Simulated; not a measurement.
**InH2+ (singlet): correlated methods under varied settings**

What do other methods and options give for InH2+ (singlet) at this geometry, and how long do they take?

Computed with an electronic-structure code, Gaussian basis. Level: the settings change from run to run.

16 further runs of the same task are left out: 4 for a known fault of the program, 5 that didn't finish, 7 set aside as unsound or not needed.

## Step 1: What is computed

The geometry is a PBE0/def2-TZVP stationary point (not a proven minimum). No spin-orbit coupling is included. Elements past krypton take def2 core potentials.

3 atoms, charge 1, spin multiplicity 1.

Atoms are counted from 1 here; the program's logs count them from 0.

Bond lengths: In1–H2 1.665 Å, In1–H3 1.665 Å. Angles: H2–In1–H3 180.0°.

## Step 2: HF/def2-mTZVP

The input, in.yaml:

```yaml
crystal:
  periodic: [false, false, false]
  atoms:
    - {symbol: In, position_ang: [0.000000, 0.000000, 0.000000]}
    - {symbol: H, position_ang: [0.000000, 0.000000, -1.665400]}
    - {symbol: H, position_ang: [0.000000, 0.000000, 1.665400]}
basis:
  gaussian: {orbitals: def2-mTZVP}
total_charge: 1
magnetization: {spin_polarized: true, initial_magnetization: 0}
hamiltonian: {xc: hf}
accuracy: high
scf: {lower_state_search: light}
output: {orbitals: {seedname: orbitals}}
```

Started as:

```sh
$ dft run in.yaml --threads 1 --pin off --events-out ev --progress --plain --max-ram 2393MiB
```

What it wrote:

```text
Functional definition: HF
  name "HF"
  cite "Fock, Z. Phys. 61, 126 (1930) doi:10.1007/BF01340294"
  parent pbe
  exchange = exact_x
  correlation = 0
872 factors; integrals over basis functions are off by at most 3.2e-9 eV
mean field evaluation 1: about -5172.3309 eV, gradient 5.1e0 eV
mean field evaluation 2: about -5172.3602 eV, gradient 5.1e0 eV
mean field evaluation 4: about -5172.6556 eV, gradient 1.4e-1 eV
mean field evaluation 8: about -5172.6555 eV, gradient 4.2e-9 eV
mean field -5172.65554542 eV, -190.0915851425 hartree, gradient 2.8e-8 eV, S^2 0.000000; 0 other end points of the search recorded, 0 dependent functions left out
reference -5172.65554542 eV, -190.0915851425 hartree; 11, 11 occupied and 31, 31 virtual orbitals, 872 factors
Total energy: -5172.65554542 eV, -190.0915851425 hartree
```

Wall time 0.75 s (1 thread of Arm Neoverse V2, shared host).

From the report: ⟨S²⟩ of the determinant 0.000 (pure singlet: 0.00).

## Step 3: HF/def2-SVP

Changes to in.yaml since step 2:

```diff
@@ -7,3 +7,3 @@
 basis:
-  gaussian: {orbitals: def2-mTZVP}
+  gaussian: {orbitals: def2-SVP}
 total_charge: 1
@@ -12,3 +12,2 @@
 accuracy: high
-scf: {lower_state_search: light}
 output: {orbitals: {seedname: orbitals}}
```

The command is unchanged.

What it wrote:

```text
Functional definition: HF
  name "HF"
  cite "Fock, Z. Phys. 61, 126 (1930) doi:10.1007/BF01340294"
  parent pbe
  exchange = exact_x
  correlation = 0
825 factors; integrals over basis functions are off by at most 2.6e-9 eV
mean field evaluation 1: about -5172.3502 eV, gradient 4.8e0 eV
mean field evaluation 2: about -5172.3540 eV, gradient 4.8e0 eV
mean field evaluation 4: about -5172.6189 eV, gradient 1.5e-1 eV
mean field evaluation 8: about -5172.6188 eV, gradient 2.9e-5 eV
mean field -5172.61878699 eV, -190.0902342948 hartree, gradient 8.4e-8 eV, S^2 0.000000; 0 other end points of the search recorded, 0 dependent functions left out
reference -5172.61878699 eV, -190.0902342948 hartree; 11, 11 occupied and 25, 25 virtual orbitals, 825 factors
Total energy: -5172.61878699 eV, -190.0902342948 hartree
```

Run time: 0.48 s. Hardware: 1 thread of Arm Neoverse V2, shared host.

From the report: ⟨S²⟩ of the determinant 0.000 (pure singlet: 0.00).

## Step 4: BCCD(T) on RHF/def2-TZVP

The input, in.yaml:

```yaml
crystal:
  periodic: [false, false, false]
  atoms:
    - {symbol: In, position_ang: [0.000000, 0.000000, 0.000000]}
    - {symbol: H, position_ang: [0.000000, 0.000000, -1.665400]}
    - {symbol: H, position_ang: [0.000000, 0.000000, 1.665400]}
basis:
  gaussian: {orbitals: def2-TZVP}
total_charge: 1
magnetization: {spin_polarized: false}
correlation: {method: bccd_t, electrons: outside_noble_gas}
```

Same command.

What it wrote, cut to the lines that bear on the results:

```text
Functional definition: HF
  name "HF"
  cite "Fock, Z. Phys. 61, 126 (1930) doi:10.1007/BF01340294"
  parent pbe
[...]
591 factors; integrals over basis functions are off by at most 5.8e-4 eV
[...]
mean field -5172.82831011 eV, -190.0979341277 hartree, gradient 4.4e-7 eV, S^2 0.000000; 0 other end points of the search recorded, 0 dependent functions left out
9 core orbitals not correlated: weight in the atoms' cores, before any rotation towards them, 0.991 or more for the frozen orbitals, at most 0.006 for the correlated occupied ones
reference -5172.82831011 eV, -190.0979341277 hartree; 2, 2 occupied and 51, 51 virtual orbitals, 591 factors
second order -1.39132483 eV of doubles, -0.00000000 eV of singles
cycle   1  -1.67956619 eV  change   -2.9e-1 eV  update   4.5e-2
[...]
cycle   8  -1.81894579 eV  change   -4.3e-6 eV  update   3.5e-6
perturbative correction -0.01967801 eV, -0.0007231534 hartree
Total energy: -5174.66693391 eV, -190.1655023061 hartree
```

It took 0.78 s on 1 thread of Arm Neoverse V2, shared host.

From the report: correlation -1.8386 eV; largest double amplitude 0.09.

## Step 5: CISD/def2-SVPD

The input, in.yaml:

```yaml
crystal:
  periodic: [false, false, false]
  atoms:
    - {symbol: In, position_ang: [0.000000, 0.000000, 0.000000]}
    - {symbol: H, position_ang: [0.000000, 0.000000, -1.665400]}
    - {symbol: H, position_ang: [0.000000, 0.000000, 1.665400]}
basis:
  gaussian: {orbitals: def2-SVPD}
total_charge: 1
hamiltonian: {pseudopotentials: {relativity: none}}
correlation: {active_space: {ras: {orbitals: [2, 0, 37], electrons: 4, max_holes: 2, max_particles: 2}, fixed_orbitals: true}}
```

The command is unchanged.

What it wrote:

```text
Functional definition: HF
  name "HF"
  cite "Fock, Z. Phys. 61, 126 (1930) doi:10.1007/BF01340294"
  parent pbe
  exchange = exact_x
  correlation = 0
584 factors; integrals over basis functions are off by at most 3.0e-4 eV
mean field evaluation 1: about -5172.3571 eV, gradient 6.8e0 eV
mean field evaluation 2: about -5172.3590 eV, gradient 6.8e0 eV
mean field evaluation 4: about -5172.6271 eV, gradient 2.1e-1 eV
mean field evaluation 8: about -5172.6273 eV, gradient 2.5e-4 eV
mean field -5172.62730139 eV, -190.0905471933 hartree, gradient 9.5e-7 eV, S^2 0.000000; 0 other end points of the search recorded, 0 dependent functions left out
reference -5172.62730139 eV, -190.0905471933 hartree; 11, 11 occupied and 37, 37 virtual orbitals, 584 factors
state -5174.31552609 eV, -190.1525883069 hartree
Total energy: -5174.31552609 eV, -190.1525883069 hartree
```

Wall time 0.69 s (1 thread of Arm Neoverse V2, shared host).

From the report: 1,157 determinants.

## Step 6: CCSD on UHF/def2-SVP

The input, in.yaml:

```yaml
crystal:
  periodic: [false, false, false]
  atoms:
    - {symbol: In, position_ang: [0.000000, 0.000000, 0.000000]}
    - {symbol: H, position_ang: [0.000000, 0.000000, -1.665400]}
    - {symbol: H, position_ang: [0.000000, 0.000000, 1.665400]}
basis:
  gaussian: {orbitals: def2-SVP}
total_charge: 1
magnetization: {spin_polarized: true, initial_magnetization: 0}
correlation: {method: ccsd, electrons: outside_noble_gas}
```

Same command.

What it wrote, cut to the lines that bear on the results:

```text
Functional definition: HF
  name "HF"
  cite "Fock, Z. Phys. 61, 126 (1930) doi:10.1007/BF01340294"
  parent pbe
[...]
441 factors; integrals over basis functions are off by at most 4.9e-4 eV
[...]
mean field -5172.61872444 eV, -190.0902319961 hartree, gradient 1.2e-6 eV, S^2 0.000000; 0 other end points of the search recorded, 0 dependent functions left out
9 core orbitals not correlated: weight in the atoms' cores, before any rotation towards them, 0.992 or more for the frozen orbitals, at most 0.005 for the correlated occupied ones
reference -5172.61872444 eV, -190.0902319961 hartree; 2, 2 occupied and 25, 25 virtual orbitals, 441 factors
second order -1.24820499 eV of doubles, -0.00000000 eV of singles
cycle   1  -1.53429450 eV  change   -2.9e-1 eV  update   4.5e-2
[...]
cycle   8  -1.67373781 eV  change   -8.3e-8 eV  update   2.1e-6
Total energy: -5174.29246224 eV, -190.1517407259 hartree
```

It took 0.39 s on 1 thread of Arm Neoverse V2, shared host.

From the report: ⟨S²⟩ of the determinant 0.000 (pure singlet: 0.00); correlation -1.6737 eV; T1 0.011; largest double amplitude 0.10.

## Step 7: CCSD on RHF/def2-mTZVP

The input, in.yaml:

```yaml
crystal:
  periodic: [false, false, false]
  atoms:
    - {symbol: In, position_ang: [0.000000, 0.000000, 0.000000]}
    - {symbol: H, position_ang: [0.000000, 0.000000, -1.665400]}
    - {symbol: H, position_ang: [0.000000, 0.000000, 1.665400]}
basis:
  gaussian: {orbitals: def2-mTZVP}
total_charge: 1
magnetization: {spin_polarized: false}
hamiltonian: {pseudopotentials: {relativity: none}}
correlation: {method: ccsd, electrons: outside_noble_gas, diis_vectors: 1}
output: {forces: true}
```

Same command.

What it wrote, cut to the lines that bear on the results:

```text
Functional definition: HF
  name "HF"
  cite "Fock, Z. Phys. 61, 126 (1930) doi:10.1007/BF01340294"
  parent pbe
[...]
509 factors; integrals over basis functions are off by at most 2.0e-4 eV
[...]
mean field -5172.65548038 eV, -190.0915827522 hartree, gradient 8.6e-7 eV, S^2 0.000000; 0 other end points of the search recorded, 0 dependent functions left out
9 core orbitals not correlated: weight in the atoms' cores, before any rotation towards them, 0.991 or more for the frozen orbitals, at most 0.005 for the correlated occupied ones
reference -5172.65548038 eV, -190.0915827522 hartree; 2, 2 occupied and 31, 31 virtual orbitals, 509 factors
second order -1.01274252 eV of doubles, -0.00000000 eV of singles
cycle   1  -1.26421151 eV  change   -2.5e-1 eV  update   4.7e-2
[...]
cycle  11  -1.41353921 eV  change    6.9e-7 eV  update   2.3e-6
[...]
Total energy: -5174.06901959 eV, -190.1435293602 hartree
Atom 0 at     0.000000     0.000000     0.000000 Å, force     0.000000    -0.000000     0.000000 eV/Å
Atom 1 at     0.000000     0.000000    -1.665400 Å, force     0.000000     0.000000    -0.553747 eV/Å
Atom 2 at     0.000000     0.000000     1.665400 Å, force    -0.000000    -0.000000     0.553747 eV/Å
Dipole moment:     0.000000    -0.000000    -0.000000 e Å
```

It took 0.72 s on 1 thread of Arm Neoverse V2, shared host.

From the report: correlation -1.4135 eV; T1 0.014; largest double amplitude 0.10.

## Step 8: CASSCF(2,9)/def2-SVP

The input, in.yaml:

```yaml
crystal:
  periodic: [false, false, false]
  atoms:
    - {symbol: In, position_ang: [0.000000, 0.000000, 0.000000]}
    - {symbol: H, position_ang: [0.000000, 0.000000, -1.665400]}
    - {symbol: H, position_ang: [0.000000, 0.000000, 1.665400]}
basis:
  gaussian: {orbitals: def2-SVP}
total_charge: 1
correlation: {active_space: {window: {electrons: 2, orbitals: 9}}}
```

The command is unchanged.

What it wrote:

```text
Functional definition: HF
  name "HF"
  cite "Fock, Z. Phys. 61, 126 (1930) doi:10.1007/BF01340294"
  parent pbe
  exchange = exact_x
  correlation = 0
441 factors; integrals over basis functions are off by at most 4.9e-4 eV
mean field evaluation 1: about -5172.3516 eV, gradient 6.8e0 eV
mean field evaluation 2: about -5172.3545 eV, gradient 6.8e0 eV
mean field evaluation 4: about -5172.6188 eV, gradient 2.1e-1 eV
mean field evaluation 8: about -5172.6187 eV, gradient 2.9e-4 eV
mean field -5172.61872444 eV, -190.0902319961 hartree, gradient 1.6e-6 eV, S^2 0.000000; 0 other end points of the search recorded, 0 dependent functions left out
reference -5172.61872444 eV, -190.0902319961 hartree; 11, 11 occupied and 25, 25 virtual orbitals, 441 factors
state -5173.40524709 eV, -190.1191361706 hartree
Total energy: -5173.40524709 eV, -190.1191361706 hartree
```

Run time: 2.1 s. Hardware: 1 thread of Arm Neoverse V2, shared host.

From the report: 81 determinants; active occupations 1.96, 0.03, 0.01, 0.01, 0.00, 0.00, 0.00, 0.00, 0.00.

## Step 9: BCCD(T) on RHF/def2-SVPD

The input, in.yaml:

```yaml
crystal:
  periodic: [false, false, false]
  atoms:
    - {symbol: In, position_ang: [0.000000, 0.000000, 0.000000]}
    - {symbol: H, position_ang: [0.000000, 0.000000, -1.665400]}
    - {symbol: H, position_ang: [0.000000, 0.000000, 1.665400]}
basis:
  gaussian: {orbitals: def2-SVPD, fitting: {mean_field: def2-universal-jkfit}, point_charges: [{charge: -1.00, position_ang: [2.933, -0.334, 0.080]}]}
total_charge: 1
magnetization: {spin_polarized: false}
hamiltonian: {pseudopotentials: {relativity: none}}
correlation: {method: bccd_t, electrons: all}
scf: {omitted_lower_state_checks: [cluster_reference]}
```

The command is unchanged.

What it wrote, cut to the lines that bear on the results:

```text
Functional definition: HF
  name "HF"
  cite "Fock, Z. Phys. 61, 126 (1930) doi:10.1007/BF01340294"
  parent pbe
[...]
254 factors; integrals over basis functions are off by at most 3.4e-1 eV
[...]
mean field -5178.00194081 eV, -190.2880615488 hartree, gradient 2.9e-6 eV, S^2 0.000000; 0 other end points of the search recorded, 0 dependent functions left out
reference -5178.00194081 eV, -190.2880615488 hartree; 11, 11 occupied and 37, 37 virtual orbitals, 254 factors
second order -2.60185588 eV of doubles, -0.00000000 eV of singles
cycle   1  -2.89425404 eV  change   -2.9e-1 eV  update   5.5e-2
[...]
cycle   8  -3.07077159 eV  change   -1.5e-5 eV  update   7.0e-6
perturbative correction -0.08219804 eV, -0.0030207224 hartree
Total energy: -5181.15491044 eV, -190.4039310456 hartree
Checks for a lower state left out: cluster_reference
```

Run time: 0.69 s. Hardware: 1 thread of Arm Neoverse V2, shared host.

From the report: correlation -3.1530 eV; largest double amplitude 0.04.

## Step 10: MP2 on RHF/def2-SVPD

The input, in.yaml:

```yaml
crystal:
  periodic: [false, false, false]
  atoms:
    - {symbol: In, position_ang: [0.000000, 0.000000, 0.000000]}
    - {symbol: H, position_ang: [0.000000, 0.000000, -1.665400]}
    - {symbol: H, position_ang: [0.000000, 0.000000, 1.665400]}
basis:
  gaussian: {orbitals: def2-SVPD}
total_charge: 1
magnetization: {spin_polarized: false}
hamiltonian: {pseudopotentials: {relativity: none}}
correlation: {method: mp2, electrons: outside_noble_gas}
```

Same command.

What it wrote:

```text
Functional definition: HF
  name "HF"
  cite "Fock, Z. Phys. 61, 126 (1930) doi:10.1007/BF01340294"
  parent pbe
  exchange = exact_x
  correlation = 0
584 factors; integrals over basis functions are off by at most 3.0e-4 eV
mean field evaluation 1: about -5172.3571 eV, gradient 6.8e0 eV
mean field evaluation 2: about -5172.3590 eV, gradient 6.8e0 eV
mean field evaluation 4: about -5172.6271 eV, gradient 2.1e-1 eV
mean field evaluation 8: about -5172.6273 eV, gradient 2.5e-4 eV
mean field -5172.62730139 eV, -190.0905471933 hartree, gradient 9.5e-7 eV, S^2 0.000000; 0 other end points of the search recorded, 0 dependent functions left out
9 core orbitals not correlated: weight in the atoms' cores, before any rotation towards them, 0.992 or more for the frozen orbitals, at most 0.005 for the correlated occupied ones
reference -5172.62730139 eV, -190.0905471933 hartree; 2, 2 occupied and 37, 37 virtual orbitals, 584 factors
second order -1.29126225 eV of doubles, -0.00000000 eV of singles
Total energy: -5173.91856364 eV, -190.1380002057 hartree
```

Run time: 0.36 s. Hardware: 1 thread of Arm Neoverse V2, shared host.

## Step 11: The runs in one table

| level | correlated | functions | energy (eV) | time |
| --- | --- | --- | --- | --- |
| HF/def2-mTZVP |  | 42 | -5172.6555 | 0.75 s |
| HF/def2-SVP |  | 36 | -5172.6188 | 0.48 s |
| BCCD(T) on RHF/def2-TZVP | outside noble gas | 62 | -5174.6669 | 0.78 s |
| CISD/def2-SVPD | outside noble gas | 48 | -5174.3155 | 0.69 s |
| CCSD on UHF/def2-SVP | outside noble gas | 36 | -5174.2925 | 0.39 s |
| CCSD on RHF/def2-mTZVP | outside noble gas | 42 | -5174.0690 | 0.72 s |
| CASSCF(2,9)/def2-SVP |  | 36 | -5173.4052 | 2.1 s |
| BCCD(T) on RHF/def2-SVPD (beside a point charge) | all | 48 | -5181.1549 | 0.69 s |
| MP2 on RHF/def2-SVPD | outside noble gas | 48 | -5173.9186 | 0.36 s |

## Step 12: Results

```
quantity                         value
    runs                             9
quickest  MP2 on RHF/def2-SVPD, 0.36 s
 slowest   CASSCF(2,9)/def2-SVP, 2.1 s
```

**Reading.** Total energies in different bases, with other cores or another treatment of relativity can't be set against each other. CASSCF(2,9)/def2-SVP took 6 times as long as MP2 on RHF/def2-SVPD; the jobs differ in more than the method.
